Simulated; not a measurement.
# YS (quartet): PBE, r2SCAN, PBE0, B3LYP, wB97M-V, HSE06 over vertical spin and charge gaps, def2-TZVPP, part 2 of 3

The steps go on from the part before.

### Step 13. PBE0, charge 0, doublet

File in.yaml:

```yaml
crystal:
  periodic: [false, false, false]
  atoms:
    - {symbol: Y, position_ang: [0.000000, 0.000000, 0.000000]}
    - {symbol: S, position_ang: [0.000000, 0.000000, 2.552200]}
basis:
  gaussian: {orbitals: def2-TZVPP}
magnetization: {spin_polarized: true, initial_magnetization: 1}
hamiltonian: {xc: {name: PBE0}}
output: {forces: true, orbitals: {seedname: orbitals}}
```

Command:

```
dft run in.yaml --threads 2 --pin off --events-out ev --progress --plain --max-ram 15360MiB --backend cuda --devices 0, --max-vram 18GiB
```

The program printed (excerpt; [...] marks lines left out):

```text
Functional definition: PBE0
  name "PBE0"
  cite "Adamo & Barone, J. Chem. Phys. 110, 6158 (1999) doi:10.1063/1.478522"
  cite "Perdew, Burke & Ernzerhof, Phys. Rev. Lett. 77, 3865 (1996) doi:10.1103/PhysRevLett.77.3865"
  parent pbe
[...]
682 factors; their error is unknown
[...]
mean field -11873.94751400 eV, -436.3595226888 hartree, gradient 8.7e-6 eV, S^2 0.753983; 3 other end points of the search recorded, 0 dependent functions left out
[...]
reference -11873.94754245 eV, -436.3595237344 hartree; 14, 13 occupied and 84, 85 virtual orbitals, 682 factors
Total energy: -11873.94754245 eV, -436.3595237344 hartree
Atom 0 at     0.000000     0.000000     0.000000 Å, force     0.000000     0.000000     3.743697 eV/Å
Atom 1 at     0.000000     0.000000     2.552200 Å, force    -0.000000    -0.000000    -3.743697 eV/Å
Dipole moment:    -0.000000    -0.000000    -1.599260 e Å
```

It took 5 s on 1 × H100 (card shared with other runs) with 2 threads of AMD EPYC 7R13, shared host; peak host memory 0.8 GiB.

From the report: ⟨S²⟩ of the determinant 0.754 (pure doublet: 0.75).

From charge 0, quartet: -37.6 kcal/mol.

### Step 14. PBE0, charge 0, sextet

in.yaml: that of step 13 with these lines changed.

```diff
@@ -7,3 +7,3 @@
   gaussian: {orbitals: def2-TZVPP}
-magnetization: {spin_polarized: true, initial_magnetization: 1}
+magnetization: {spin_polarized: true, initial_magnetization: 5}
 hamiltonian: {xc: {name: PBE0}}
```

The command is unchanged.

The program printed (excerpt; [...] marks lines left out):

```text
Functional definition: PBE0
  name "PBE0"
  cite "Adamo & Barone, J. Chem. Phys. 110, 6158 (1999) doi:10.1063/1.478522"
  cite "Perdew, Burke & Ernzerhof, Phys. Rev. Lett. 77, 3865 (1996) doi:10.1103/PhysRevLett.77.3865"
  parent pbe
[...]
682 factors; their error is unknown
[...]
mean field -11867.89897143 eV, -436.1372428492 hartree, gradient 2.2e-7 eV, S^2 8.756401; 15 other end points of the search recorded, 0 dependent functions left out
[...]
reference -11867.89900312 eV, -436.1372440137 hartree; 16, 11 occupied and 82, 87 virtual orbitals, 682 factors
Total energy: -11867.89900312 eV, -436.1372440137 hartree
Atom 0 at     0.000000     0.000000     0.000000 Å, force     0.000000     0.000000    -2.588633 eV/Å
Atom 1 at     0.000000     0.000000     2.552200 Å, force    -0.000000    -0.000000     2.588633 eV/Å
Dipole moment:    -0.000001    -0.000001     0.507996 e Å
```

Wall time 8 s (1 × H100 (card shared with other runs) with 2 threads of AMD EPYC 7R13, shared host); peak host memory 0.82 GiB.

From the report: ⟨S²⟩ of the determinant 8.756 (pure sextet: 8.75).

From charge 0, quartet: +101.9 kcal/mol.

### Step 15. PBE0, charge 1, triplet

File in.yaml:

```yaml
crystal:
  periodic: [false, false, false]
  atoms:
    - {symbol: Y, position_ang: [0.000000, 0.000000, 0.000000]}
    - {symbol: S, position_ang: [0.000000, 0.000000, 2.552200]}
basis:
  gaussian: {orbitals: def2-TZVPP}
total_charge: 1
magnetization: {spin_polarized: true, initial_magnetization: 2}
hamiltonian: {xc: {name: PBE0}}
output: {orbitals: {seedname: orbitals}}
```

The command is unchanged.

The program printed (excerpt; [...] marks lines left out):

```text
Functional definition: PBE0
  name "PBE0"
  cite "Adamo & Barone, J. Chem. Phys. 110, 6158 (1999) doi:10.1063/1.478522"
  cite "Perdew, Burke & Ernzerhof, Phys. Rev. Lett. 77, 3865 (1996) doi:10.1103/PhysRevLett.77.3865"
  parent pbe
[...]
682 factors; their error is unknown
[...]
mean field -11866.41510710 eV, -436.0827118410 hartree, gradient 1.2e-5 eV, S^2 2.005495; 4 other end points of the search recorded, 0 dependent functions left out
reference -11866.41513900 eV, -436.0827130130 hartree; 14, 12 occupied and 84, 86 virtual orbitals, 682 factors
Total energy: -11866.41513900 eV, -436.0827130130 hartree
```

Run time: 2.7 s. Hardware: 1 × H100 (card shared with other runs) with 2 threads of AMD EPYC 7R13, shared host; peak host memory 0.81 GiB.

From the report: ⟨S²⟩ of the determinant 2.005 (pure triplet: 2.00).

From charge 0, quartet: +136.1 kcal/mol.

### Step 16. PBE0, charge 1, quintet

in.yaml: that of step 15 with these lines changed.

```diff
@@ -8,4 +8,4 @@
 total_charge: 1
-magnetization: {spin_polarized: true, initial_magnetization: 2}
+magnetization: {spin_polarized: true, initial_magnetization: 4}
 hamiltonian: {xc: {name: PBE0}}
-output: {orbitals: {seedname: orbitals}}
+output: {forces: true, orbitals: {seedname: orbitals}}
```

Same command.

The program printed (excerpt; [...] marks lines left out):

```text
Functional definition: PBE0
  name "PBE0"
  cite "Adamo & Barone, J. Chem. Phys. 110, 6158 (1999) doi:10.1063/1.478522"
  cite "Perdew, Burke & Ernzerhof, Phys. Rev. Lett. 77, 3865 (1996) doi:10.1103/PhysRevLett.77.3865"
  parent pbe
[...]
682 factors; their error is unknown
[...]
mean field -11863.46920230 eV, -435.9744518364 hartree, gradient 3.2e-7 eV, S^2 6.006374; 4 other end points of the search recorded, 0 dependent functions left out
[...]
reference -11863.46923805 eV, -435.9744531499 hartree; 15, 11 occupied and 83, 87 virtual orbitals, 682 factors
Total energy: -11863.46923805 eV, -435.9744531499 hartree
Atom 0 at     0.000000     0.000000     0.000000 Å, force    -0.000000     0.000000    -2.213265 eV/Å
Atom 1 at     0.000000     0.000000     2.552200 Å, force     0.000000    -0.000000     2.213265 eV/Å
Dipole moment:    -0.000000    -0.000000    -0.095569 e Å
```

It took 5 s on 1 × H100 (card shared with other runs) with 2 threads of AMD EPYC 7R13, shared host; peak host memory 0.81 GiB.

From the report: ⟨S²⟩ of the determinant 6.006 (pure quintet: 6.00).

From charge 0, quartet: +204.0 kcal/mol.

### Step 17. B3LYP, charge 0, quartet

File in.yaml:

```yaml
crystal:
  periodic: [false, false, false]
  atoms:
    - {symbol: Y, position_ang: [0.000000, 0.000000, 0.000000]}
    - {symbol: S, position_ang: [0.000000, 0.000000, 2.552200]}
basis:
  gaussian: {orbitals: def2-TZVPP}
magnetization: {spin_polarized: true, initial_magnetization: 3}
hamiltonian: {xc: {name: B3LYP}}
```

The command is unchanged.

The program printed (excerpt; [...] marks lines left out):

```text
Functional definition: B3LYP
  name "B3LYP"
  cite "Stephens, Devlin, Chabalowski & Frisch, J. Phys. Chem. 98, 11623 (1994) doi:10.1021/j100096a001"
  cite "Becke, Phys. Rev. A 38, 3098 (1988) doi:10.1103/PhysRevA.38.3098"
  cite "Lee, Yang & Parr, Phys. Rev. B 37, 785 (1988) doi:10.1103/PhysRevB.37.785"
  cite "Vosko, Wilk & Nusair, Can. J. Phys. 58, 1200 (1980) doi:10.1139/p80-159"
[...]
663 factors; their error is unknown
[...]
mean field -11877.23440131 eV, -436.4803135697 hartree, gradient 6.1e-6 eV, S^2 3.753841; 3 other end points of the search recorded, 0 dependent functions left out
reference -11877.23459035 eV, -436.4803205168 hartree; 15, 12 occupied and 83, 86 virtual orbitals, 663 factors
Total energy: -11877.23459035 eV, -436.4803205168 hartree
```

Run time: 2.3 s. Hardware: 1 × H100 (card shared with other runs) with 2 threads of AMD EPYC 7R13, shared host; peak host memory 0.8 GiB.

From the report: ⟨S²⟩ of the determinant 3.754 (pure quartet: 3.75).

### Step 18. B3LYP, charge 0, doublet

in.yaml: that of step 17 with these lines changed.

```diff
@@ -7,3 +7,3 @@
   gaussian: {orbitals: def2-TZVPP}
-magnetization: {spin_polarized: true, initial_magnetization: 3}
+magnetization: {spin_polarized: true, initial_magnetization: 1}
 hamiltonian: {xc: {name: B3LYP}}
```

Launched as before.

The program printed (excerpt; [...] marks lines left out):

```text
Functional definition: B3LYP
  name "B3LYP"
  cite "Stephens, Devlin, Chabalowski & Frisch, J. Phys. Chem. 98, 11623 (1994) doi:10.1021/j100096a001"
  cite "Becke, Phys. Rev. A 38, 3098 (1988) doi:10.1103/PhysRevA.38.3098"
  cite "Lee, Yang & Parr, Phys. Rev. B 37, 785 (1988) doi:10.1103/PhysRevB.37.785"
  cite "Vosko, Wilk & Nusair, Can. J. Phys. 58, 1200 (1980) doi:10.1139/p80-159"
[...]
663 factors; their error is unknown
[...]
mean field -11878.99844181 eV, -436.5451408621 hartree, gradient 2.4e-5 eV, S^2 0.751102; 3 other end points of the search recorded, 0 dependent functions left out
reference -11878.99863024 eV, -436.5451477867 hartree; 14, 13 occupied and 84, 85 virtual orbitals, 663 factors
Total energy: -11878.99863024 eV, -436.5451477867 hartree
```

It took 2.5 s on 1 × H100 (card shared with other runs) with 2 threads of AMD EPYC 7R13, shared host; peak host memory 0.81 GiB.

From the report: ⟨S²⟩ of the determinant 0.751 (pure doublet: 0.75).

From charge 0, quartet: -40.7 kcal/mol.

### Step 19. B3LYP, charge 0, sextet

in.yaml: that of step 18 with these lines changed.

```diff
@@ -7,3 +7,3 @@
   gaussian: {orbitals: def2-TZVPP}
-magnetization: {spin_polarized: true, initial_magnetization: 1}
+magnetization: {spin_polarized: true, initial_magnetization: 5}
 hamiltonian: {xc: {name: B3LYP}}
```

The command is unchanged.

The program printed (excerpt; [...] marks lines left out):

```text
Functional definition: B3LYP
  name "B3LYP"
  cite "Stephens, Devlin, Chabalowski & Frisch, J. Phys. Chem. 98, 11623 (1994) doi:10.1021/j100096a001"
  cite "Becke, Phys. Rev. A 38, 3098 (1988) doi:10.1103/PhysRevA.38.3098"
  cite "Lee, Yang & Parr, Phys. Rev. B 37, 785 (1988) doi:10.1103/PhysRevB.37.785"
  cite "Vosko, Wilk & Nusair, Can. J. Phys. 58, 1200 (1980) doi:10.1139/p80-159"
[...]
663 factors; their error is unknown
[...]
mean field -11872.65564643 eV, -436.3120474314 hartree, gradient 5.0e-6 eV, S^2 8.754516; 12 other end points of the search recorded, 0 dependent functions left out
reference -11872.65583657 eV, -436.3120544186 hartree; 16, 11 occupied and 82, 87 virtual orbitals, 663 factors
Total energy: -11872.65583657 eV, -436.3120544186 hartree
```

Wall time 8.5 s (1 × H100 (card shared with other runs) with 2 threads of AMD EPYC 7R13, shared host); peak host memory 0.81 GiB.

From the report: ⟨S²⟩ of the determinant 8.755 (pure sextet: 8.75).

From charge 0, quartet: +105.6 kcal/mol.

### Step 20. B3LYP, charge 1, triplet

in.yaml: that of step 19 with these lines changed.

```diff
@@ -7,3 +7,4 @@
   gaussian: {orbitals: def2-TZVPP}
-magnetization: {spin_polarized: true, initial_magnetization: 5}
+total_charge: 1
+magnetization: {spin_polarized: true, initial_magnetization: 2}
 hamiltonian: {xc: {name: B3LYP}}
```

Launched as before.

The program printed (excerpt; [...] marks lines left out):

```text
Functional definition: B3LYP
  name "B3LYP"
  cite "Stephens, Devlin, Chabalowski & Frisch, J. Phys. Chem. 98, 11623 (1994) doi:10.1021/j100096a001"
  cite "Becke, Phys. Rev. A 38, 3098 (1988) doi:10.1103/PhysRevA.38.3098"
  cite "Lee, Yang & Parr, Phys. Rev. B 37, 785 (1988) doi:10.1103/PhysRevB.37.785"
  cite "Vosko, Wilk & Nusair, Can. J. Phys. 58, 1200 (1980) doi:10.1139/p80-159"
[...]
663 factors; their error is unknown
[...]
mean field -11871.36047984 eV, -436.2644509369 hartree, gradient 1.1e-5 eV, S^2 2.004553; 4 other end points of the search recorded, 0 dependent functions left out
reference -11871.36067812 eV, -436.2644582236 hartree; 14, 12 occupied and 84, 86 virtual orbitals, 663 factors
Total energy: -11871.36067812 eV, -436.2644582236 hartree
```

Wall time 6.5 s (1 × H100 (card shared with other runs) with 2 threads of AMD EPYC 7R13, shared host); peak host memory 0.8 GiB.

From the report: ⟨S²⟩ of the determinant 2.005 (pure triplet: 2.00).

From charge 0, quartet: +135.5 kcal/mol.

### Step 21. B3LYP, charge 1, quintet

in.yaml: that of step 20 with these lines changed.

```diff
@@ -8,3 +8,3 @@
 total_charge: 1
-magnetization: {spin_polarized: true, initial_magnetization: 2}
+magnetization: {spin_polarized: true, initial_magnetization: 4}
 hamiltonian: {xc: {name: B3LYP}}
```

Same command.

The program printed (excerpt; [...] marks lines left out):

```text
Functional definition: B3LYP
  name "B3LYP"
  cite "Stephens, Devlin, Chabalowski & Frisch, J. Phys. Chem. 98, 11623 (1994) doi:10.1021/j100096a001"
  cite "Becke, Phys. Rev. A 38, 3098 (1988) doi:10.1103/PhysRevA.38.3098"
  cite "Lee, Yang & Parr, Phys. Rev. B 37, 785 (1988) doi:10.1103/PhysRevB.37.785"
  cite "Vosko, Wilk & Nusair, Can. J. Phys. 58, 1200 (1980) doi:10.1139/p80-159"
[...]
663 factors; their error is unknown
[...]
mean field -11868.27016764 eV, -436.1508840585 hartree, gradient 6.8e-6 eV, S^2 6.004693; 4 other end points of the search recorded, 0 dependent functions left out
reference -11868.27036921 eV, -436.1508914660 hartree; 15, 11 occupied and 83, 87 virtual orbitals, 663 factors
Total energy: -11868.27036921 eV, -436.1508914660 hartree
```

Wall time 7 s (1 × H100 (card shared with other runs) with 2 threads of AMD EPYC 7R13, shared host); peak host memory 0.81 GiB.

From the report: ⟨S²⟩ of the determinant 6.005 (pure quintet: 6.00).

From charge 0, quartet: +206.7 kcal/mol.

### Step 22. wB97M-V, charge 0, quartet

File in.yaml:

```yaml
crystal:
  periodic: [false, false, false]
  atoms:
    - {symbol: Y, position_ang: [0.000000, 0.000000, 0.000000]}
    - {symbol: S, position_ang: [0.000000, 0.000000, 2.552200]}
basis:
  gaussian: {orbitals: def2-TZVPP}
magnetization: {spin_polarized: true, initial_magnetization: 3}
hamiltonian: {xc: {name: wB97M-V}}
output: {forces: true, orbitals: {seedname: orbitals}}
```

Launched as before.

The program printed:

```text
Functional definition: wB97M-V
  name "wB97M-V"
  cite "Mardirossian & Head-Gordon, J. Chem. Phys. 144, 214110 (2016) doi:10.1063/1.4952647"
  cite "Becke, J. Chem. Phys. 107, 8554 (1997) doi:10.1063/1.475007"
  cite "Vydrov & Van Voorhis, J. Chem. Phys. 133, 244103 (2010) doi:10.1063/1.3521275"
  # Of w^i u^j: cxij and so on, Table III.
  parameter omega = 0.3/bohr
  parameter cx = 0.15
  parameter cx01 = 1.007
  parameter cx10 = 0.259
  parameter css00 = 0.443
  parameter css04 = -1.437
  parameter css10 = -4.535
  parameter css20 = -3.390
  parameter css43 = 4.278
  parameter cos00 = 1.000
  parameter cos10 = 1.358
  parameter cos20 = 2.924
  parameter cos21 = -8.812
  parameter cos60 = -1.390
  parameter cos61 = 9.142
  parameter b = 6.0
  parameter c = 0.01
  gx(w, u) = 1 - cx + cx01*u + cx10*w
  gss(w, u) = css00 + css04*u^4 + css10*w + css20*w^2 + css43*w^4*u^3
  gos(w, u) = cos00 + cos10*w + (cos20 + cos21*u)*w^2 + (cos60 + cos61*u)*w^6
  exchange = spin_sum(e_x_unif_sr(omega)*gx(b97_w, b97_u_x)) + cx*exact_x_sr(omega) + exact_x_lr(omega)
  correlation = spin_sum(e_c_pw_mod_same_spin*gss(b97_w, b97_u_same))
      + integral(e_c_pw_mod_opposite_spin*gos(b97_w_opposite, b97_u_opposite)) + vv10(b, c)
640 factors; their error is unknown
168 factors; integrals over basis functions are off by at most 9.1e-5 eV
mean field evaluation 1: about -11872.5864 eV, gradient 9.9e0 eV
mean field evaluation 2: about -11873.2208 eV, gradient 6.9e0 eV
mean field evaluation 4: about -11873.5293 eV, gradient 6.1e-1 eV
mean field evaluation 8: about -11873.5619 eV, gradient 9.4e-2 eV
mean field evaluation 16: about -11873.5630 eV, gradient 8.0e-3 eV
mean field evaluation 32: about -11873.5630 eV, gradient 1.8e-6 eV
mean field -11873.56304124 eV, -436.3453935754 hartree, gradient 1.3e-9 eV, S^2 3.753087; 3 other end points of the search recorded, 0 dependent functions left out
the calculation of the forces begins
reference -11873.56307911 eV, -436.3453949673 hartree; 15, 12 occupied and 83, 86 virtual orbitals, 640 factors
Total energy: -11873.56307911 eV, -436.3453949673 hartree
Atom 0 at     0.000000     0.000000     0.000000 Å, force     0.000000    -0.000000    -0.218482 eV/Å
Atom 1 at     0.000000     0.000000     2.552200 Å, force    -0.000000     0.000000     0.218482 eV/Å
Dipole moment:    -0.000000    -0.000000    -0.801504 e Å
```

Wall time 9.5 s (1 × H100 (card shared with other runs) with 2 threads of AMD EPYC 7R13, shared host); peak host memory 0.95 GiB.

From the report: ⟨S²⟩ of the determinant 3.753 (pure quartet: 3.75).

[end of part 2 of 3]
